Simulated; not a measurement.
# InGa3N4: H on a N site, part 2 of 3

Aim: put H on a N site into a supercell of InGa3N4 (P3m1 host), relax it, and see where its spin, its levels and any extra charge sit.

DFT PBE, scalar-relativistic, plane waves, PAW.

## Step 3: Relaxing the defect cell

Atoms within 3.2 Å of the site are nudged at random by about 0.03 Å, and the nearest get small starting moments, so that symmetry and spin can break.

File input.yaml:

```yaml
crystal:
  lattice:
    - [6.611212, 0.0, 0.0]
    - [-3.305606, 5.725478, 0.0]
    - [0.0, 0.0, 10.825164]
  atoms:
    - { symbol: In, position: [-0.0008082851, 0.0067657514, 0.9986117751], spin: 0.5 }
    - { symbol: In, position: [0.0, 0.5, 0.998534] }
    - { symbol: In, position: [0.4926351392, -0.0019425262, 1.0015759249], spin: 0.5 }
    - { symbol: In, position: [0.4973410062, 0.4891509675, 0.9989269691], spin: 0.5 }
    - { symbol: Ga, position: [0.3274941716, 0.1618639562, 0.2621530262], spin: 0.5 }
    - { symbol: Ga, position: [0.333333, 0.666667, 0.259491] }
    - { symbol: Ga, position: [0.833333, 0.166667, 0.259491] }
    - { symbol: Ga, position: [0.833333, 0.666667, 0.259491] }
    - { symbol: Ga, position: [0.333333, 0.166667, 0.738009] }
    - { symbol: Ga, position: [0.333333, 0.666667, 0.738009] }
    - { symbol: Ga, position: [0.833333, 0.166667, 0.738009] }
    - { symbol: Ga, position: [0.833333, 0.666667, 0.738009] }
    - { symbol: Ga, position: [0.0, 0.0, 0.498224] }
    - { symbol: Ga, position: [0.0, 0.5, 0.498224] }
    - { symbol: Ga, position: [0.5, 0.0, 0.498224] }
    - { symbol: Ga, position: [0.5, 0.5, 0.498224] }
    - { symbol: H, position: [0.3288271655, 0.158709236, 0.0839013085], spin: 0.5 }
    - { symbol: "N", position: [0.333333, 0.666667, 0.079963] }
    - { symbol: "N", position: [0.833333, 0.166667, 0.079963] }
    - { symbol: "N", position: [0.833333, 0.666667, 0.079963] }
    - { symbol: "N", position: [0.333333, 0.166667, 0.555965] }
    - { symbol: "N", position: [0.333333, 0.666667, 0.555965] }
    - { symbol: "N", position: [0.833333, 0.166667, 0.555965] }
    - { symbol: "N", position: [0.833333, 0.666667, 0.555965] }
    - { symbol: "N", position: [0.005806285, 0.0055410314, 0.311689716] }
    - { symbol: "N", position: [0.0, 0.5, 0.316436] }
    - { symbol: "N", position: [0.4917202747, 0.0011773294, 0.3145887905] }
    - { symbol: "N", position: [0.495035895, 0.5011696505, 0.3148391359] }
    - { symbol: "N", position: [0.0, 0.0, 0.795179] }
    - { symbol: "N", position: [0.0, 0.5, 0.795179] }
    - { symbol: "N", position: [0.5, 0.0, 0.795179] }
    - { symbol: "N", position: [0.5, 0.5, 0.795179] }
magnetization:
  spin_polarized: true
basis:
  ecutwfc: 420
  fft_grid_basis: typed
kpoints:
  mp_grid: { grid: [3, 3, 1] }
hamiltonian:
  xc: pbe
  pseudopotentials: { kind: paw }
scf:
  occupations: { method: gaussian, width: 0.05 }
output:
  forces: true
  stress: false
  eigenvalues: false
  bader: false
  write_density: false
  volumetric_format: npy
  populations: true
relax:
  adjacent_minimum: "off"
  max_steps: 30
  f_tol: 0.05
```

Command:

```console
$ dft run input.yaml --threads 4 --pin off --max-ram 10240MiB --backend cpu --events-out ev --progress --plain --runs-dir out
```

What it wrote:

```text
settings of this run that can trade accuracy for cost: output.eigenvalues: false. Do not mix this run's numbers with those of runs without the same settings; the input reference describes each key
Warning: RAYON_NUM_THREADS=4 ignored (pool sized by the plan → 4); use --threads N
Engine: dft, aarch64-unknown-linux-gnu
Pseudopotentials: kind: paw
Pseudopotential: In, paw, valence charge 13, recommended cutoff 420 eV (normal), In.paw
Pseudopotential: Ga, paw, valence charge 13, recommended cutoff 420 eV (normal), Ga.paw
Pseudopotential: H, paw, valence charge 1, recommended cutoff 420 eV (normal), H.paw
Pseudopotential: N, paw, valence charge 5, recommended cutoff 420 eV (normal), N.paw
Functional definition: PBE
  parameter kappa = 0.804
  parameter beta = 0.06672455060314922
  exchange = pbe_x(kappa = kappa, mu = beta*pi^2/3)
  correlation = pbe_c(beta = beta)
Crystal: 32 atoms, lattice volume = 409.758 Å³
Basis set: ecut = 420 eV, 8005 PW (Γ), exchange–correlation on 90×90×150 points (8 copies of the dense FFT grid, shifted against one another)
Bands: 176, of which v1, the nominal top of the filled ones, is band 142 counted from 1 (141 counted from 0)
Symmetry: 1 space group operations
Space group: P1 (ITA 1), of the structure as read, at distance tolerance 7.4e-5 Å
Magnetic group: BNS 1.1 (UNI 1), of the structure as read, at distance tolerance 7.4e-5 Å
k-points: 5 of 9 (time reversal used)
Non-local potential: In, projectors of the file, l = 0: 2, l = 1: 2, l = 2: 2, l = 3: 2
Non-local potential: Ga, projectors of the file, l = 0: 2, l = 1: 2, l = 2: 3, l = 3: 1
Non-local potential: H, projectors of the file, l = 0: 2, l = 1: 1
Non-local potential: N, projectors of the file, l = 0: 2, l = 1: 2, l = 2: 1
PAW form: soft (Blöchl's): semilocal exchange-correlation on the pseudo side does not see the compensation charge
PAW one-centre angular grid: In, 590 points (default); XC on 64 Gauss nodes
PAW one-centre angular grid: Ga, 590 points (default); XC on 64 Gauss nodes
PAW one-centre angular grid: H, 110 points (default); XC on 64 Gauss nodes
PAW one-centre angular grid: N, 110 points (default); XC on 64 Gauss nodes
Initial density: superposition of atomic densities (chi_scale 0.1, normalization cell, long waves kept (reshape's long-wave potential 0.74 eV rms))
Starting moments: Σ|m| = 2.5 μB on 5 of 32 sites
Initial wavefunctions: pseudopotential atomic-orbital guess
Functional: x = pbe(κ = 0.804, μ = 0.2195149727645171), c = pbe(β = 0.06672455060314922)
SCF iter   1: F=—  HF=-73577.516780 eV  |F-HF|=—  |Δ(HF+E_count)|=         —  Δρ=4.93e-2 (↑4.39e-2 ↓4.93e-2)  dr2=3.49e1  dr2_m=1.02e0  M=0.426 μB ∫|m|=0.480 μB  β_m=0.30  ethr=3.10e-3  ⟨swp⟩=6.0  Hψ=6119  notcnv=0
preconditioner: auto → Resta (q_TF=auto, 2.567 Å⁻¹)  ε∞=4.7  [insulator: Δε(μ)=0.102 eV  Ē_g=16.051 eV  σ=0.050 eV  W_gap=0.84  n_scr=110 (ndim 8)  ℏωp=30.9 eV  f_vac=0.000  D(μ)=2.98/eV (n_scr^D=8)  ε∞_Penn≈4.7]
spin=Collinear: Resta preconditioning applied to the charge; magnetization (m = ρ↑ − ρ↓) channel mixes plain (no charge-response kernel on spin).
SCF iter   2: F=—  HF=-73571.173831 eV  |F-HF|=—  |Δ(HF+E_count)|=    6.34e0  Δρ=3.01e-2 (↑2.52e-2 ↓3.01e-2)  dr2=1.08e1  dr2_m=5.11e-1  M=0.438 μB ∫|m|=0.475 μB  β_m=0.30  ethr=3.10e-3  ⟨swp⟩=2.0  Hψ=2447  notcnv=0  defer=279
SCF iter   3: F=—  HF=-73568.968324 eV  |F-HF|=—  |Δ(HF+E_count)|=    2.21e0  Δρ=1.63e-2 (↑1.36e-2 ↓1.63e-2)  dr2=1.68e0  dr2_m=2.64e-1  M=0.427 μB ∫|m|=0.451 μB  β_m=0.30  ethr=3.10e-3  ⟨swp⟩=2.9  Hψ=2027  notcnv=0  defer=279
SCF iter   4: F=—  HF=-73568.745249 eV  |F-HF|=—  |Δ(HF+E_count)|=   2.23e-1  Δρ=7.26e-3 (↑7.26e-3 ↓6.77e-3)  dr2=1.74e-1  dr2_m=1.38e-1  M=0.325 μB ∫|m|=0.362 μB  β_m=0.30  ethr=5.90e-4  ⟨swp⟩=2.3  Hψ=2103  notcnv=0  defer=276
SCF iter   5: F=—  HF=-73568.780354 eV  |F-HF|=—  |Δ(HF+E_count)|=   3.51e-2  Δρ=5.11e-3 (↑5.11e-3 ↓4.19e-3)  dr2=5.29e-2  dr2_m=7.04e-2  M=0.307 μB ∫|m|=0.343 μB  β_m=0.30  ethr=6.12e-5  ⟨swp⟩=2.5  Hψ=2437  notcnv=0  defer=276
SCF iter   6: F=—  HF=-73568.803691 eV  |F-HF|=—  |Δ(HF+E_count)|=   2.33e-2  Δρ=3.36e-3 (↑3.36e-3 ↓3.08e-3)  dr2=8.86e-3  dr2_m=3.57e-2  M=0.326 μB ∫|m|=0.354 μB  β_m=0.30  ethr=1.86e-5  ⟨swp⟩=2.0  Hψ=2071  notcnv=0  defer=276
SCF iter   7: F=—  HF=-73568.814043 eV  |F-HF|=—  |Δ(HF+E_count)|=   1.04e-2  Δρ=2.29e-3 (↑2.29e-3 ↓2.22e-3)  dr2=2.48e-3  dr2_m=1.83e-2  M=0.330 μB ∫|m|=0.358 μB  β_m=0.30  ethr=3.12e-6  ⟨swp⟩=2.0  Hψ=2379  notcnv=0  defer=276
Mixer restart at iter 7: flushing history
spin-set hold released at iteration 7 (site moments contracting): the magnetisation degrees of freedom join the quasi-Newton model from the next iteration; the mixer history was flushed
SCF iter   8: F=—  HF=-73568.817906 eV  |F-HF|=—  |Δ(HF+E_count)|=   3.86e-3  Δρ=1.67e-3 (↑1.67e-3 ↓1.59e-3)  dr2=1.33e-3  dr2_m=9.54e-3  M=0.324 μB ∫|m|=0.354 μB  β_m=0.65  ethr=8.74e-7  ⟨swp⟩=2.0  Hψ=2342  notcnv=0  defer=276
SCF iter   9: F=—  HF=-73568.823730 eV  |F-HF|=—  |Δ(HF+E_count)|=   5.82e-3  Δρ=1.96e-4 (↑1.63e-4 ↓1.96e-4)  dr2=2.82e-4  dr2_m=7.27e-5  M=0.322 μB ∫|m|=0.366 μB  β_m=0.67  ethr=4.68e-7  ⟨swp⟩=3.0  Hψ=3100  notcnv=0  defer=276
SCF iter  10: F=—  HF=-73568.823892 eV  |F-HF|=—  |Δ(HF+E_count)|=   1.62e-4  Δρ=1.28e-4 (↑1.28e-4 ↓9.47e-5)  dr2=8.35e-5  dr2_m=3.46e-5  M=0.324 μB ∫|m|=0.373 μB  β_m=0.83  ethr=9.91e-8  ⟨swp⟩=2.2  Hψ=2967  notcnv=0  defer=270
SCF iter  11: F=—  HF=-73568.824028 eV  |F-HF|=—  |Δ(HF+E_count)|=   1.36e-4  Δρ=7.06e-5 (↑7.06e-5 ↓6.94e-5)  dr2=2.48e-5  dr2_m=1.38e-5  M=0.334 μB ∫|m|=0.388 μB  β_m=0.92  ethr=2.20e-8  ⟨swp⟩=4.0  Hψ=5094  notcnv=0
SCF iter  12: F=—  HF=-73568.824096 eV  |F-HF|=—  |Δ(HF+E_count)|=   6.85e-5  Δρ=4.64e-5 (↑4.20e-5 ↓4.64e-5)  dr2=1.07e-5  dr2_m=5.45e-6  M=0.344 μB ∫|m|=0.402 μB  β_m=0.95  ethr=8.73e-9  ⟨swp⟩=4.0  Hψ=5073  notcnv=0
SCF iter  13: F=—  HF=-73568.824120 eV  |F-HF|=—  |Δ(HF+E_count)|=   2.40e-5  Δρ=2.80e-5 (↑2.28e-5 ↓2.80e-5)  dr2=3.26e-6  dr2_m=1.83e-6  M=0.351 μB ∫|m|=0.412 μB  β_m=0.98  ethr=3.76e-9  ⟨swp⟩=4.0  Hψ=4872  notcnv=0
SCF iter  14: F=—  HF=-73568.824130 eV  |F-HF|=—  |Δ(HF+E_count)|=   9.63e-6  Δρ=1.94e-5 (↑1.94e-5 ↓1.45e-5)  dr2=3.20e-6  dr2_m=5.54e-7  M=0.357 μB ∫|m|=0.419 μB  β_m=0.93  ethr=1.15e-9  ⟨swp⟩=3.2  Hψ=4594  notcnv=0
SCF iter  15: F=-73568.824132 eV  HF=-73568.824133 eV  |F-HF|=5.09e-7  |Δ(HF+E_count)|=   2.82e-6  Δρ=9.04e-6 (↑8.29e-6 ↓9.04e-6)  dr2=8.28e-7  dr2_m=9.25e-8  M=0.360 μB ∫|m|=0.423 μB  ethr=1.13e-9  ⟨swp⟩=3.0  Hψ=4085  notcnv=0
SCF 1 converged in 15 iterations: F = -73568.824132 eV  dr2 = 8.28e-7
relax step   1: F+E_penalty+E_count = -73568.82413212 eV  Δ(F+E_penalty+E_count) = +0.000e0 eV  max|allowed force component| = 1.676e0 eV/Å  Δτ_max = 0.0000 Å  (15 SCF iters, dr2 threshold 6.25e-5 eV, accepted)
[... from here on, the SCF cycles and remarks between the steps are left out ...]
relax step   2: F+E_penalty+E_count = -73569.39251230 eV  Δ(F+E_penalty+E_count) = -5.684e-1 eV  max|allowed force component| = 1.979e0 eV/Å  Δτ_max = 0.1950 Å  (9 SCF iters, dr2 threshold 1.00e-4 eV, accepted)
relax step   3: F+E_penalty+E_count = -73569.84389088 eV  Δ(F+E_penalty+E_count) = -4.514e-1 eV  max|allowed force component| = 1.492e0 eV/Å  Δτ_max = 0.2000 Å  (7 SCF iters, dr2 threshold 1.00e-4 eV, accepted)
relax step   4: F+E_penalty+E_count = -73570.00288597 eV  Δ(F+E_penalty+E_count) = -1.590e-1 eV  max|allowed force component| = 1.177e0 eV/Å  Δτ_max = 0.1950 Å  (6 SCF iters, dr2 threshold 1.00e-4 eV, accepted)
relax step   5: F+E_penalty+E_count = -73570.04287717 eV  Δ(F+E_penalty+E_count) = -3.999e-2 eV  max|allowed force component| = 4.704e-1 eV/Å  Δτ_max = 0.1200 Å  (5 SCF iters, dr2 threshold 1.00e-4 eV, accepted)
relax step   6: F+E_penalty+E_count = -73570.06412614 eV  Δ(F+E_penalty+E_count) = -2.125e-2 eV  max|allowed force component| = 1.650e-1 eV/Å  Δτ_max = 0.1737 Å  (7 SCF iters, dr2 threshold 3.54e-5 eV, accepted)
relax step   7: F+E_penalty+E_count = -73570.06924032 eV  Δ(F+E_penalty+E_count) = -5.114e-3 eV  max|allowed force component| = 1.364e-1 eV/Å  Δτ_max = 0.0618 Å  (7 SCF iters, dr2 threshold 3.35e-6 eV, accepted)
relax step   8: F+E_penalty+E_count = -73570.07634226 eV  Δ(F+E_penalty+E_count) = -7.102e-3 eV  max|allowed force component| = 8.822e-2 eV/Å  Δτ_max = 0.1718 Å  (10 SCF iters, accepted)
relax step   9: F+E_penalty+E_count = -73570.07957322 eV  Δ(F+E_penalty+E_count) = -3.231e-3 eV  max|allowed force component| = 1.024e-1 eV/Å  Δτ_max = 0.0898 Å  (7 SCF iters, dr2 threshold 3.26e-6 eV, accepted)
relax step  10: F+E_penalty+E_count = -73570.08031533 eV  Δ(F+E_penalty+E_count) = -7.421e-4 eV  max|allowed force component| = 7.078e-2 eV/Å  Δτ_max = 0.0241 Å  (6 SCF iters, dr2 threshold 4.39e-6 eV, accepted)
relax step  11: F+E_penalty+E_count = -73570.08071984 eV  Δ(F+E_penalty+E_count) = -4.045e-4 eV  max|allowed force component| = 5.408e-3 eV/Å  Δτ_max = 0.0067 Å  (7 SCF iters, accepted)
SCF converged after 7 iterations
Magnetization: 0.0000 μB (142.0000 up, 142.0000 down)
Absolute magnetization: 0.0000 μB (∫|ρ↑−ρ↓|, with the PAW one-centre terms)
Spin contamination: 0.0000 ħ² per cell (⟨S²⟩ above its minimum at these occupations)
Per-site moments (μB) at R_I (Å): [(-1.2764643914376106e-8, 0.88263334475523), (-3.2638500231939215e-9, 0.8743715262314741), (-7.683884182051212e-9, 0.8824861494412622), (3.908867171817957e-8, 0.8922863334437098), (7.732794935105005e-11, 0.6484719140860316), (2.060960464287621e-8, 0.8122777630800274), (-4.025531704442294e-10, 0.8125360642010377), (2.1058333521661122e-8, 0.8123041790624278), (-8.456273377796582e-9, 0.8160009915687564), (-9.637855573580553e-9, 0.811973285604921), (5.7887549669621485e-9, 0.808222168672879), (-9.767418767854263e-9, 0.8120092546495348), (2.1845107978301454e-9, 0.8040125794873841), (3.1651481386247803e-9, 0.8160755531407364), (2.199618257353189e-9, 0.803876368925514), (5.639754707803258e-9, 0.8232726947529304), (5.036009216464671e-9, 0.6484719140860316), (-3.5514362704194625e-7, 0.8122777630800274), (5.581372917351474e-7, 0.8125360642010377), (-3.646732474495291e-7, 0.8123041790624278), (3.5762064324639175e-8, 0.8160009915687564), (1.7095027656240226e-8, 0.811973285604921), (-5.427130028010845e-8, 0.808222168672879), (1.51153148505608e-8, 0.8120092546495348), (-2.1550849710108889e-7, 0.8040125794873841), (2.2161794192048925e-9, 0.8160755531407364), (-2.2167061661653578e-7, 0.803876368925514), (-1.5590589763998352e-7, 0.8203239418721693), (-2.702330332270082e-7, 0.8236230677811427), (7.079117006445641e-8, 0.8263385521856131), (-2.174831319261783e-7, 0.8237034637952838), (6.147835540011279e-7, 0.8154605941511465)]
Free energy (F): -73570.080720 eV
Harris-Foulkes:  -73570.080720 eV  (|F-HF|=2.12e-9)
Internal energy: -73570.080720 eV  (E = F + TS)
E sigma→0 (E₀):  -73570.080720 eV
Fermi energy:    10.241524 eV
--- Per-component energies (eV) ---
  E_band       = -239.028323
  E_kinetic    = 4319.603981
  E_local      = -29767.285823  (includes V_loc(G=0)·N_el)
  E_nonlocal   = 7305.079035
  E_hartree    = 13336.892158
  E_xc         = -2584.644568
  E_vxc        = -2233.180316  (∫ρ·V_xc dr)
  E_paw        = -42455.659500  (= ΣΔE_a)
  E_vpaw       = -6537.027703  (= ΣTr[D̂ρ^β])
  E_aug_tail   = -0.000929  (compensation charges beyond the density's cutoff)
  E_ewald      = -23724.065074
  E_smearing   = -0.000000  (= −TS)
  E_closure    = -0.000000  (closes the sum)
  Σ components = -73570.080720   (vs F -73570.080720, Δ=0.00e0)
--- Forces (eV/Å), atoms counted from 1 ---
  atom   1  In    -0.00035434    -0.00096107    -0.00166867
  atom   2  In    -0.00016876    -0.00077371    -0.00146341
  atom   3  In    -0.00043673    -0.00010227    -0.00337481
  atom   4  In     0.00110472    -0.00254375    -0.00063041
  atom   5  Ga    -0.00014381    -0.00016860    -0.00540736
  atom   6  Ga    -0.00061439    -0.00094702    -0.00411954
  atom   7  Ga     0.00036250     0.00024410    -0.00234829
  atom   8  Ga     0.00080409    -0.00035767    -0.00449089
  atom   9  Ga     0.00017716     0.00056334     0.00207374
  atom  10  Ga     0.00099312    -0.00001791     0.00302169
  atom  11  Ga    -0.00037102    -0.00036395     0.00401963
  atom  12  Ga    -0.00087558    -0.00053772     0.00244957
  atom  13  Ga     0.00041709    -0.00005176     0.00203308
  atom  14  Ga    -0.00008781     0.00128359     0.00225381
  atom  15  Ga    -0.00063574     0.00025245     0.00240014
  atom  16  Ga     0.00011369     0.00002371    -0.00011341
  atom  17  H     -0.00038697     0.00021088     0.00453616
  atom  18  N      0.00124152     0.00230437     0.00405664
  atom  19  N      0.00096604    -0.00071977     0.00343695
  atom  20  N     -0.00139036     0.00227980     0.00341886
  atom  21  N      0.00012412    -0.00105130    -0.00162041
  atom  22  N     -0.00008658     0.00022586    -0.00193373
  atom  23  N      0.00000059     0.00027819    -0.00087413
  atom  24  N      0.00008777     0.00031685    -0.00151082
  atom  25  N     -0.00019225    -0.00234903    -0.00232707
  atom  26  N     -0.00000181     0.00159707     0.00040674
  atom  27  N     -0.00055729    -0.00206537    -0.00386898
  atom  28  N     -0.00002452     0.00266636     0.00426948
  atom  29  N      0.00047022    -0.00037123     0.00053366
  atom  30  N     -0.00011085     0.00032369    -0.00008312
  atom  31  N     -0.00041317    -0.00039869    -0.00000405
  atom  32  N     -0.00001330     0.00130154    -0.00304010
  max |Σ_I F_I| component: 9.10e-5 eV/Å
--- Relaxed structure (11 steps of the walk, 11 accepted, 0 SCFs on fresh bases) ---
  F+E_penalty+E_count = -73570.08071984 eV   max|allowed force component| = 5.408e-3 eV/Å
  atoms:
    - { symbol: In, position: [0.02122826690035483, 0.02040228820708789, 0.9931113244933576] }
    - { symbol: In, position: [0.004464271065194758, 0.5105033848050686, 0.9971459665733851] }
    - { symbol: In, position: [0.4976129391378491, 0.020303445173510577, 0.9931604647465928] }
    - { symbol: In, position: [0.4905302331549369, 0.4826636096803857, 0.9903960850007879] }
    - { symbol: Ga, position: [0.3257776186998479, 0.1528499620671818, 0.28035808514320376] }
    - { symbol: Ga, position: [0.335348578619576, 0.6678186839499755, 0.25583935277019054] }
    - { symbol: Ga, position: [0.8326151969342847, 0.16665848503365607, 0.2594322073579942] }
    - { symbol: Ga, position: [0.8310354227948293, 0.6678319337325279, 0.2558235092209761] }
    - { symbol: Ga, position: [0.33548389076925894, 0.172459464778069, 0.7339947208969685] }
    - { symbol: Ga, position: [0.3339173959901242, 0.6698305239058048, 0.7350881895610164] }
    - { symbol: Ga, position: [0.8356284942325537, 0.17273700331672656, 0.7367293792051908] }
    - { symbol: Ga, position: [0.8344292155251645, 0.669841891548364, 0.7350766810453467] }
    - { symbol: Ga, position: [-0.00604895719975904, -0.0014801707804664667, 0.5017243236508874] }
    - { symbol: Ga, position: [0.0005050511844748584, 0.5024699794181557, 0.4949632328816666] }
    - { symbol: Ga, position: [0.503138820598884, -0.0015051953565128299, 0.5017537529351599] }
    - { symbol: Ga, position: [0.49991262571331085, 0.5012746020640102, 0.4975004301348486] }
    - { symbol: H, position: [0.2880480199064484, 0.07695777209530066, 0.1407935994125644] }
    - { symbol: N, position: [0.34493464598510387, 0.6789279313560176, 0.07404532126704405] }
    - { symbol: N, position: [0.8349418359613128, 0.17146239752211287, 0.07748648371164106] }
    - { symbol: N, position: [0.8324636072189759, 0.6789886511475823, 0.07402536804145118] }
    - { symbol: N, position: [0.33249789168332217, 0.16642761475592216, 0.5512831490072975] }
    - { symbol: N, position: [0.33131008747928353, 0.6652634377275007, 0.5532669041717471] }
    - { symbol: N, position: [0.8353989811583552, 0.17222847048020998, 0.5557321860601339] }
    - { symbol: N, position: [0.8325063805051847, 0.6652836481709403, 0.5532473004602247] }
    - { symbol: N, position: [-0.012473665915972394, -0.005513927693413448, 0.3217024133928892] }
    - { symbol: N, position: [0.0003787904646790907, 0.5022042101482225, 0.31220716640207463] }
    - { symbol: N, position: [0.5055929663043536, -0.005573878618774762, 0.3217633153002299] }
    - { symbol: N, position: [0.49659198885630684, 0.4946019746416881, 0.31316632623300367] }
    - { symbol: N, position: [0.0010426658841911553, 0.003592805326658825, 0.7887684214289673] }
    - { symbol: N, position: [0.0018287522062925832, 0.5051511799102623, 0.7944711949575256] }
    - { symbol: N, position: [0.5010555169967078, 0.0036024978504595397, 0.7888061796146444] }
    - { symbol: N, position: [0.5030161232845698, 0.5075087198357666, 0.7862636111209893] }
--- Löwdin populations: 32 sites ---
  site symbol       q [e]    m [muB]
     0     In     12.2619    -0.0000
     1     In     12.1099     0.0000
     2     In     12.2615    -0.0000
     3     In     12.3348     0.0000
     4     Ga     12.3793     0.0000
     5     Ga     12.2399     0.0000
     6     Ga     12.2395    -0.0000
     7     Ga     12.2399     0.0000
     8     Ga     12.2665    -0.0000
     9     Ga     12.2666    -0.0000
    10     Ga     12.2689     0.0000
    11     Ga     12.2666    -0.0000
    12     Ga     12.2403     0.0000
    13     Ga     12.2384     0.0000
    14     Ga     12.2403     0.0000
    15     Ga     12.2356     0.0000
    16      H      1.1574    -0.0000
    17      N      5.8002    -0.0000
    18      N      5.8026     0.0000
    19      N      5.8001    -0.0000
    20      N      5.7277     0.0000
    21      N      5.7234     0.0000
    22      N      5.7237    -0.0000
    23      N      5.7234     0.0000
    24      N      5.7235    -0.0000
    25      N      5.7184     0.0000
    26      N      5.7236    -0.0000
    27      N      5.7132    -0.0000
    28      N      5.7437    -0.0000
    29      N      5.7394     0.0000
    30      N      5.7437    -0.0000
    31      N      5.7513     0.0000
  spilling = 0.002094 (of n_electrons = 284.000000)
settings of this run that can trade accuracy for cost: output.eigenvalues: false. Do not mix this run's numbers with those of runs without the same settings; the input reference describes each key
```

Wall time 4.6 min (4 threads of Arm Neoverse V1, shared host); peak memory 1.8 GiB.

```csv
step,energy from step 1 (eV),largest force component (eV/Å)
1,0.000,1.676
2,-0.568,1.979
3,-1.020,1.492
4,-1.179,1.177
5,-1.219,0.470
6,-1.240,0.165
7,-1.245,0.136
8,-1.252,0.088
9,-1.255,0.102
10,-1.256,0.071
11,-1.257,0.005
```

[end of part 2 of 3]
